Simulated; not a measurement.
# InSb: interstitial Cu

Aim: put interstitial Cu into a supercell of InSb (F-43m host), relax it, and see where its spin, its levels and any extra charge sit.

Computed with an electronic-structure code (DFT PBE, scalar-relativistic, plane waves, PAW, unless a step's input says otherwise).

### Step 1. Starting point

Symmetry: F-43m, No. 216, cubic system. The conventional cell has a = 6.478 Å, b = 6.478 Å, c = 6.478 Å, α = 90.00°, β = 90.00°, γ = 90.00°. In (site symmetry -43m) is surrounded by 4 Sb at 2.81 Å. Sb (site symmetry -43m) has 4 In at 2.81 Å in its first shell of neighbours.

Structure file:

```cif
data_structure
_symmetry_space_group_name_H-M 'F-43m'
_symmetry_Int_Tables_number 216
_cell_length_a 6.4782
_cell_length_b 6.4782
_cell_length_c 6.4782
_cell_angle_alpha 90.000
_cell_angle_beta 90.000
_cell_angle_gamma 90.000
_cell_volume 271.87
loop_
_atom_site_label
_atom_site_type_symbol
_atom_site_symmetry_multiplicity
_atom_site_Wyckoff_symbol
_atom_site_fract_x
_atom_site_fract_y
_atom_site_fract_z
_atom_site_occupancy
In1 In 4 a 0.00000 0.00000 0.00000 1
Sb1 Sb 4 c 0.25000 0.75000 0.75000 1
```

The runs take a perfect supercell of 54 atoms; the defect goes to fractional position (0.917, 0.333, 0.917).

### Step 2. The perfect supercell

File input.yaml:

```yaml
crystal:
  lattice:
    - [0.0, 9.7173, 9.7173]
    - [9.7173, 0.0, 9.7173]
    - [9.7173, 9.7173, 0.0]
  atoms:
    - { symbol: In, position: [0.0, 0.0, 0.0] }
    - { symbol: In, position: [0.0, 0.0, 0.333333] }
    - { symbol: In, position: [0.0, 0.0, 0.666667] }
    - { symbol: In, position: [0.0, 0.333333, 0.0] }
    - { symbol: In, position: [0.0, 0.333333, 0.333333] }
    - { symbol: In, position: [0.0, 0.333333, 0.666667] }
    - { symbol: In, position: [0.0, 0.666667, 0.0] }
    - { symbol: In, position: [0.0, 0.666667, 0.333333] }
    - { symbol: In, position: [0.0, 0.666667, 0.666667] }
    - { symbol: In, position: [0.333333, 0.0, 0.0] }
    - { symbol: In, position: [0.333333, 0.0, 0.333333] }
    - { symbol: In, position: [0.333333, 0.0, 0.666667] }
    - { symbol: In, position: [0.333333, 0.333333, 0.0] }
    - { symbol: In, position: [0.333333, 0.333333, 0.333333] }
    - { symbol: In, position: [0.333333, 0.333333, 0.666667] }
    - { symbol: In, position: [0.333333, 0.666667, 0.0] }
    - { symbol: In, position: [0.333333, 0.666667, 0.333333] }
    - { symbol: In, position: [0.333333, 0.666667, 0.666667] }
    - { symbol: In, position: [0.666667, 0.0, 0.0] }
    - { symbol: In, position: [0.666667, 0.0, 0.333333] }
    - { symbol: In, position: [0.666667, 0.0, 0.666667] }
    - { symbol: In, position: [0.666667, 0.333333, 0.0] }
    - { symbol: In, position: [0.666667, 0.333333, 0.333333] }
    - { symbol: In, position: [0.666667, 0.333333, 0.666667] }
    - { symbol: In, position: [0.666667, 0.666667, 0.0] }
    - { symbol: In, position: [0.666667, 0.666667, 0.333333] }
    - { symbol: In, position: [0.666667, 0.666667, 0.666667] }
    - { symbol: Sb, position: [0.083333, 0.083333, 0.083333] }
    - { symbol: Sb, position: [0.083333, 0.083333, 0.416667] }
    - { symbol: Sb, position: [0.083333, 0.083333, 0.75] }
    - { symbol: Sb, position: [0.083333, 0.416667, 0.083333] }
    - { symbol: Sb, position: [0.083333, 0.416667, 0.416667] }
    - { symbol: Sb, position: [0.083333, 0.416667, 0.75] }
    - { symbol: Sb, position: [0.083333, 0.75, 0.083333] }
    - { symbol: Sb, position: [0.083333, 0.75, 0.416667] }
    - { symbol: Sb, position: [0.083333, 0.75, 0.75] }
    - { symbol: Sb, position: [0.416667, 0.083333, 0.083333] }
    - { symbol: Sb, position: [0.416667, 0.083333, 0.416667] }
    - { symbol: Sb, position: [0.416667, 0.083333, 0.75] }
    - { symbol: Sb, position: [0.416667, 0.416667, 0.083333] }
    - { symbol: Sb, position: [0.416667, 0.416667, 0.416667] }
    - { symbol: Sb, position: [0.416667, 0.416667, 0.75] }
    - { symbol: Sb, position: [0.416667, 0.75, 0.083333] }
    - { symbol: Sb, position: [0.416667, 0.75, 0.416667] }
    - { symbol: Sb, position: [0.416667, 0.75, 0.75] }
    - { symbol: Sb, position: [0.75, 0.083333, 0.083333] }
    - { symbol: Sb, position: [0.75, 0.083333, 0.416667] }
    - { symbol: Sb, position: [0.75, 0.083333, 0.75] }
    - { symbol: Sb, position: [0.75, 0.416667, 0.083333] }
    - { symbol: Sb, position: [0.75, 0.416667, 0.416667] }
    - { symbol: Sb, position: [0.75, 0.416667, 0.75] }
    - { symbol: Sb, position: [0.75, 0.75, 0.083333] }
    - { symbol: Sb, position: [0.75, 0.75, 0.416667] }
    - { symbol: Sb, position: [0.75, 0.75, 0.75] }
basis:
  ecutwfc: 420
  fft_grid_basis: typed
kpoints:
  mp_grid: { grid: [1, 1, 1] }
hamiltonian:
  xc: pbe
  pseudopotentials: { kind: paw }
scf:
  occupations: { method: gaussian, width: 0.05 }
output:
  forces: true
  stress: false
  eigenvalues: true
  bader: false
  write_density: true
  volumetric_format: npy
```

Started as:

```sh
$ dft run input.yaml --threads 8 --pin off --max-ram 16384MiB --backend cpu --events-out ev --progress --plain --runs-dir out
```

Log, cut to the lines that bear on the results:

```text
Warning: the atoms were moved onto the symmetric positions of the space group found under crystal.symmetry.tolerance 1.0e-5 (fractional; no operation is sought that the atoms, as they stand in a round, miss by more than twice it, and no atom is moved by as much as it), and the run uses [...]
Warning: RAYON_NUM_THREADS=8 ignored (pool sized by the plan → 8); use --threads N
[...]
Pseudopotentials: kind: paw
Pseudopotential: In, paw, valence charge 13, recommended cutoff 420 eV (normal), In.paw
Pseudopotential: Sb, paw, valence charge 15, recommended cutoff 420 eV (normal), Sb.paw
Functional definition: PBE
[...]
Crystal: 54 atoms, lattice volume = 1835.130 Å³
Basis set: ecut = 420 eV, 35749 PW (Γ), exchange–correlation on 192×192×192 points (8 copies of the dense FFT grid, shifted against one another)
[...]
SCF iter   7: F=-326215.719264 eV  HF=-326215.719264 eV  |F-HF|=1.34e-9  |Δ(HF+E_count)|=   2.12e-7  Δρ=8.70e-7  dr2=9.49e-9  ethr=1.32e-11  ⟨swp⟩=14.0  Hψ=2724  notcnv=0
[...]
SCF converged after 7 iterations
Free energy (F): -326215.719264 eV
[...]
E sigma→0 (E₀):  -326215.680699 eV
Entropy (-TS):   -0.077131 eV (-1.428 meV/atom)
Fermi energy:    7.492374 eV
[...]
--- Forces (eV/Å), atoms counted from 1 ---
  atom   1  In     0.00000000    -0.00000000     0.00000000
  atom   2  In     0.00000000     0.00000000     0.00000000
  atom   3  In     0.00000000    -0.00000000     0.00000000
  atom   4  In     0.00000000    -0.00000000     0.00000000
  atom   5  In     0.00000000    -0.00000000     0.00000000
  atom   6  In     0.00000000    -0.00000000     0.00000000
  atom   7  In     0.00000000    -0.00000000     0.00000000
  atom   8  In     0.00000000    -0.00000000     0.00000000
[...]
--- Band table (eV) ---
[...]
```

Wall time 9.8 s (8 threads of Arm Neoverse V2, shared host); peak memory 2.6 GiB.

### Step 3. Relaxing the defect cell

Atoms within 3.2 Å of the site are nudged at random by about 0.03 Å, and the nearest get small starting moments, so that symmetry and spin can break.

Edit input.yaml of step 2 so:

```diff
@@ -9,5 +9,5 @@
     - { symbol: In, position: [0.0, 0.0, 0.666667] }
-    - { symbol: In, position: [0.0, 0.333333, 0.0] }
+    - { symbol: In, position: [-0.0052710562, 0.333700004, 0.0029813607], spin: 0.5 }
     - { symbol: In, position: [0.0, 0.333333, 0.333333] }
-    - { symbol: In, position: [0.0, 0.333333, 0.666667] }
+    - { symbol: In, position: [3.71066e-05, 0.3355795525, 0.6659830628] }
     - { symbol: In, position: [0.0, 0.666667, 0.0] }
@@ -27,3 +27,3 @@
     - { symbol: In, position: [0.666667, 0.0, 0.666667] }
-    - { symbol: In, position: [0.666667, 0.333333, 0.0] }
+    - { symbol: In, position: [0.665456048, 0.3333803162, 0.0037822568] }
     - { symbol: In, position: [0.666667, 0.333333, 0.333333] }
@@ -38,3 +38,3 @@
     - { symbol: Sb, position: [0.083333, 0.416667, 0.416667] }
-    - { symbol: Sb, position: [0.083333, 0.416667, 0.75] }
+    - { symbol: Sb, position: [0.0854777613, 0.4149368633, 0.7520079188], spin: 0.5 }
     - { symbol: Sb, position: [0.083333, 0.75, 0.083333] }
@@ -54,3 +54,3 @@
     - { symbol: Sb, position: [0.75, 0.083333, 0.75] }
-    - { symbol: Sb, position: [0.75, 0.416667, 0.083333] }
+    - { symbol: Sb, position: [0.7527672167, 0.4168354499, 0.0824206082], spin: 0.5 }
     - { symbol: Sb, position: [0.75, 0.416667, 0.416667] }
@@ -60,2 +60,5 @@
     - { symbol: Sb, position: [0.75, 0.75, 0.75] }
+    - { symbol: Cu, position: [0.9154506375, 0.3280486993, 0.9190952449], spin: 0.5 }
+magnetization:
+  spin_polarized: true
 basis:
@@ -73,5 +76,10 @@
   stress: false
-  eigenvalues: true
+  eigenvalues: false
   bader: false
-  write_density: true
+  write_density: false
   volumetric_format: npy
+  populations: true
+relax:
+  adjacent_minimum: "off"
+  max_steps: 30
+  f_tol: 0.05
```

Started as:

```sh
$ dft run input.yaml --threads 8 --pin off --max-ram 16384MiB --backend cpu --events-out ev --progress --plain --runs-dir out
```

Log:

```text
settings of this run that can trade accuracy for cost: output.eigenvalues: false. Do not mix this run's numbers with those of runs without the same settings; the input reference describes each key
Warning: RAYON_NUM_THREADS=8 ignored (pool sized by the plan → 8); use --threads N
Engine: dft, aarch64-unknown-linux-gnu
[... 3 set-up lines as earlier in the session ...]
Pseudopotential: Cu, paw, valence charge 19, recommended cutoff 420 eV (normal), Cu.paw
[... 1 set-up line as earlier in the session ...]
  parameter kappa = 0.804
  parameter beta = 0.06672455060314922
  exchange = pbe_x(kappa = kappa, mu = beta*pi^2/3)
  correlation = pbe_c(beta = beta)
Crystal: 55 atoms, lattice volume = 1835.130 Å³
Basis set: ecut = 420 eV, 35749 PW (Γ), exchange–correlation on 192×192×192 points (8 copies of the dense FFT grid, shifted against one another)
Bands: 467, of which v1, the nominal top of the filled ones, is band 388 counted from 1 (387 counted from 0)
Symmetry: 1 space group operations
Space group: P1 (ITA 1), of the structure as read, at distance tolerance 1.2e-4 Å
Magnetic group: BNS 1.1 (UNI 1), of the structure as read, at distance tolerance 1.2e-4 Å
k-points: 1
Non-local potential: In, projectors of the file, l = 0: 2, l = 1: 2, l = 2: 2, l = 3: 2
Non-local potential: Sb, projectors of the file, l = 0: 2, l = 1: 2, l = 2: 2, l = 3: 2
Non-local potential: Cu, projectors of the file, l = 0: 3, l = 1: 2, l = 2: 3, l = 3: 1
PAW form: soft (Blöchl's): semilocal exchange-correlation on the pseudo side does not see the compensation charge
PAW one-centre angular grid: In, 590 points (default); XC on 64 Gauss nodes
PAW one-centre angular grid: Sb, 590 points (default); XC on 64 Gauss nodes
PAW one-centre angular grid: Cu, 590 points (default); XC on 64 Gauss nodes
Initial density: superposition of atomic densities (chi_scale 0.1, normalization cell)
Starting moments: Σ|m| = 2 μB on 4 of 55 sites
Initial wavefunctions: pseudopotential atomic-orbital guess
Functional: x = pbe(κ = 0.804, μ = 0.2195149727645171), c = pbe(β = 0.06672455060314922)
SCF iter   1: F=—  HF=-332841.236613 eV  |F-HF|=—  |Δ(HF+E_count)|=         —  Δρ=2.02e-2 (↑2.02e-2 ↓1.53e-2)  dr2=2.41e1  dr2_m=8.18e-1  M=0.503 μB ∫|m|=0.598 μB  β_m=0.30  ethr=3.10e-3  ⟨swp⟩=7.0  Hψ=3595  notcnv=0  defer=1
preconditioner: auto → Kerker (q_TF=auto, 2.363 Å⁻¹)  [metal: Δε(μ)=0.031 eV  Ē_g=12.898 eV  σ=0.050 eV  W_gap=0.31  n_scr=410 (ndim 8)  ℏωp=19.3 eV  f_vac=0.018  D(μ)=33.63/eV (n_scr^D=168)]
spin=Collinear: Kerker preconditioning applied to the charge; magnetization (m = ρ↑ − ρ↓) channel mixes plain (no charge-response kernel on spin).
SCF iter   2: F=—  HF=-332839.222531 eV  |F-HF|=—  |Δ(HF+E_count)|=    2.01e0  Δρ=1.30e-2 (↑1.11e-2 ↓1.30e-2)  dr2=1.10e1  dr2_m=5.41e-1  M=0.233 μB ∫|m|=0.303 μB  β_m=0.30  ethr=3.10e-3  ⟨swp⟩=2.0  Hψ=1868  notcnv=0  defer=125
preconditioner: auto → Resta (q_TF=auto, 2.363 Å⁻¹)  ε∞=3.2  [insulator: Δε(μ)=0.407 eV  Ē_g=13.051 eV  σ=0.050 eV  W_gap=0.69  n_scr=410 (ndim 8)  ℏωp=19.3 eV  f_vac=0.021  D(μ)=40.33/eV (n_scr^D=258)  ε∞_Penn≈3.2]
spin=Collinear: Resta preconditioning applied to the charge; magnetization (m = ρ↑ − ρ↓) channel mixes plain (no charge-response kernel on spin).
SCF iter   3: F=—  HF=-332837.885310 eV  |F-HF|=—  |Δ(HF+E_count)|=    1.34e0  Δρ=1.02e-2 (↑1.02e-2 ↓7.92e-3)  dr2=6.14e0  dr2_m=2.59e-1  M=0.224 μB ∫|m|=0.292 μB  β_m=0.30  ethr=1.42e-3  ⟨swp⟩=2.0  Hψ=1868  notcnv=0  defer=142
SCF iter   4: F=—  HF=-332837.137275 eV  |F-HF|=—  |Δ(HF+E_count)|=   7.48e-1  Δρ=3.64e-3 (↑3.59e-3 ↓3.64e-3)  dr2=5.44e-1  dr2_m=1.45e-1  M=0.157 μB ∫|m|=0.209 μB  β_m=0.30  ethr=7.92e-4  ⟨swp⟩=3.0  Hψ=1610  notcnv=0  defer=140
[... 136 lines left out ...]
    - { symbol: Sb, position: [0.08370016591147922, 0.0806370898736593, 0.4154341282090027] }
    - { symbol: Sb, position: [0.09106057821950075, 0.08201294509984136, 0.7370999226532122] }
    - { symbol: Sb, position: [0.08072455039848653, 0.42089671916856247, 0.08063463367414953] }
    - { symbol: Sb, position: [0.09918090908201113, 0.4232050173070183, 0.38040519999045036] }
    - { symbol: Sb, position: [0.0647374619359399, 0.41857903966295074, 0.7435482803457414] }
    - { symbol: Sb, position: [0.0852182603902567, 0.761496479581252, 0.06920101340738405] }
    - { symbol: Sb, position: [0.08231038920015799, 0.7501480163382086, 0.41325424550486045] }
    - { symbol: Sb, position: [0.08491614528911234, 0.7442413741838498, 0.7472500629602667] }
    - { symbol: Sb, position: [0.4157090501604387, 0.08497201001644872, 0.08519333544680763] }
    - { symbol: Sb, position: [0.4216448696793033, 0.0808116514345833, 0.4155538261042499] }
    - { symbol: Sb, position: [0.4123280281931833, 0.08034917028238436, 0.7565698841663788] }
    - { symbol: Sb, position: [0.4187964737363, 0.4209948847433762, 0.08053719579744784] }
    - { symbol: Sb, position: [0.405386603723318, 0.4152966883886257, 0.4337223578751563] }
    - { symbol: Sb, position: [0.4178051070663339, 0.41358218592727314, 0.7527435578710422] }
    - { symbol: Sb, position: [0.41783638269422596, 0.7453476633155423, 0.0892280777558011] }
    - { symbol: Sb, position: [0.4164512546463568, 0.7501526228098656, 0.4186714918252249] }
    - { symbol: Sb, position: [0.42448379706871286, 0.7446882416984423, 0.7473171400087165] }
    - { symbol: Sb, position: [0.7522716813302148, 0.08079708869144314, 0.08321219512227235] }
    - { symbol: Sb, position: [0.7486874805266408, 0.07968877787113338, 0.42463181844991343] }
    - { symbol: Sb, position: [0.7524587395647353, 0.08010491491549299, 0.7568590875179599] }
    - { symbol: Sb, position: [0.7401469421023492, 0.41203944586169877, 0.10696826312105512] }
    - { symbol: Sb, position: [0.7475659299358155, 0.41512667629125777, 0.43446643081220127] }
    - { symbol: Sb, position: [0.775047074344033, 0.41946685400184824, 0.7426299524851387] }
    - { symbol: Sb, position: [0.7489697048923922, 0.7448611309131485, 0.0893726718221477] }
    - { symbol: Sb, position: [0.7555053208433931, 0.7507183693779969, 0.4132313731861864] }
    - { symbol: Sb, position: [0.7468490116696, 0.7537690406047872, 0.7540876977890059] }
    - { symbol: Cu, position: [0.8580682402661641, 0.39658618505029786, 0.8886727574263531] }
--- Löwdin populations: 55 sites ---
  site symbol       q [e]    m [muB]
     0     In     12.9994     0.0000
     1     In     12.9877     0.0000
     2     In     12.9872     0.0000
     3     In     13.0691     0.0000
     4     In     12.9875     0.0000
     5     In     12.9880    -0.0000
     6     In     12.9942     0.0000
     7     In     12.9850     0.0000
     8     In     12.9963     0.0000
     9     In     12.9923     0.0000
    10     In     12.9876     0.0000
    11     In     12.9873     0.0000
    12     In     12.9977     0.0000
    13     In     12.9874     0.0000
    14     In     12.9828    -0.0000
    15     In     12.9941     0.0000
    16     In     12.9921     0.0000
    17     In     12.9912     0.0000
    18     In     12.9920     0.0000
    19     In     12.9877     0.0000
    20     In     13.0020     0.0000
    21     In     13.0684     0.0000
    22     In     12.9780     0.0000
    23     In     12.9819    -0.0000
    24     In     13.0123     0.0000
    25     In     12.9920     0.0000
    26     In     12.9961     0.0000
    27     Sb     14.9710    -0.0000
    28     Sb     14.9775    -0.0000
    29     Sb     14.9727    -0.0000
    30     Sb     14.9484    -0.0000
    31     Sb     14.9864    -0.0000
    32     Sb     15.0586    -0.0000
    33     Sb     14.9694    -0.0000
    34     Sb     14.9743    -0.0000
    35     Sb     14.9736    -0.0000
    36     Sb     14.9784    -0.0000
    37     Sb     14.9775    -0.0000
    38     Sb     14.9744    -0.0000
    39     Sb     14.9485    -0.0000
    40     Sb     14.9632    -0.0000
    41     Sb     14.9872    -0.0000
    42     Sb     14.9695    -0.0000
    43     Sb     14.9764    -0.0000
    44     Sb     14.9736    -0.0000
    45     Sb     14.9708    -0.0000
    46     Sb     14.9729    -0.0000
    47     Sb     14.9744    -0.0000
    48     Sb     15.0402    -0.0000
    49     Sb     14.9640    -0.0000
    50     Sb     15.0589    -0.0000
    51     Sb     14.9696    -0.0000
    52     Sb     14.9743    -0.0000
    53     Sb     14.9678    -0.0000
    54     Cu     18.4535    -0.0000
  spilling = 0.001491 (of n_electrons = 775.000000)
settings of this run that can trade accuracy for cost: output.eigenvalues: false. Do not mix this run's numbers with those of runs without the same settings; the input reference describes each key
```

It took 5 min on 8 threads of Arm Neoverse V2, shared host; peak memory 4.5 GiB.

| step | energy from step 1 (eV) | largest force component (eV/Å) |
| --- | --- | --- |
| 1 | 0.000 | 8.883 |
| 2 | -1.860 | 1.732 |
| 3 | -2.180 | 1.032 |
| 4 | -2.332 | 0.535 |
| 5 | -2.405 | 0.172 |
| 6 | -2.394 | 0.136 |
| 7 | -2.413 | 0.074 |
| 8 | -2.419 | 0.118 |
| 9 | -2.423 | 0.071 |
| 10 | -2.428 | 0.116 |
| 11 | -2.434 | 0.140 |
| 12 | -2.447 | 0.070 |
| 13 | -2.456 | 0.071 |
| 14 | -2.440 | 0.191 |
| 15 | -2.459 | 0.045 |

[end of part 1 of 3]
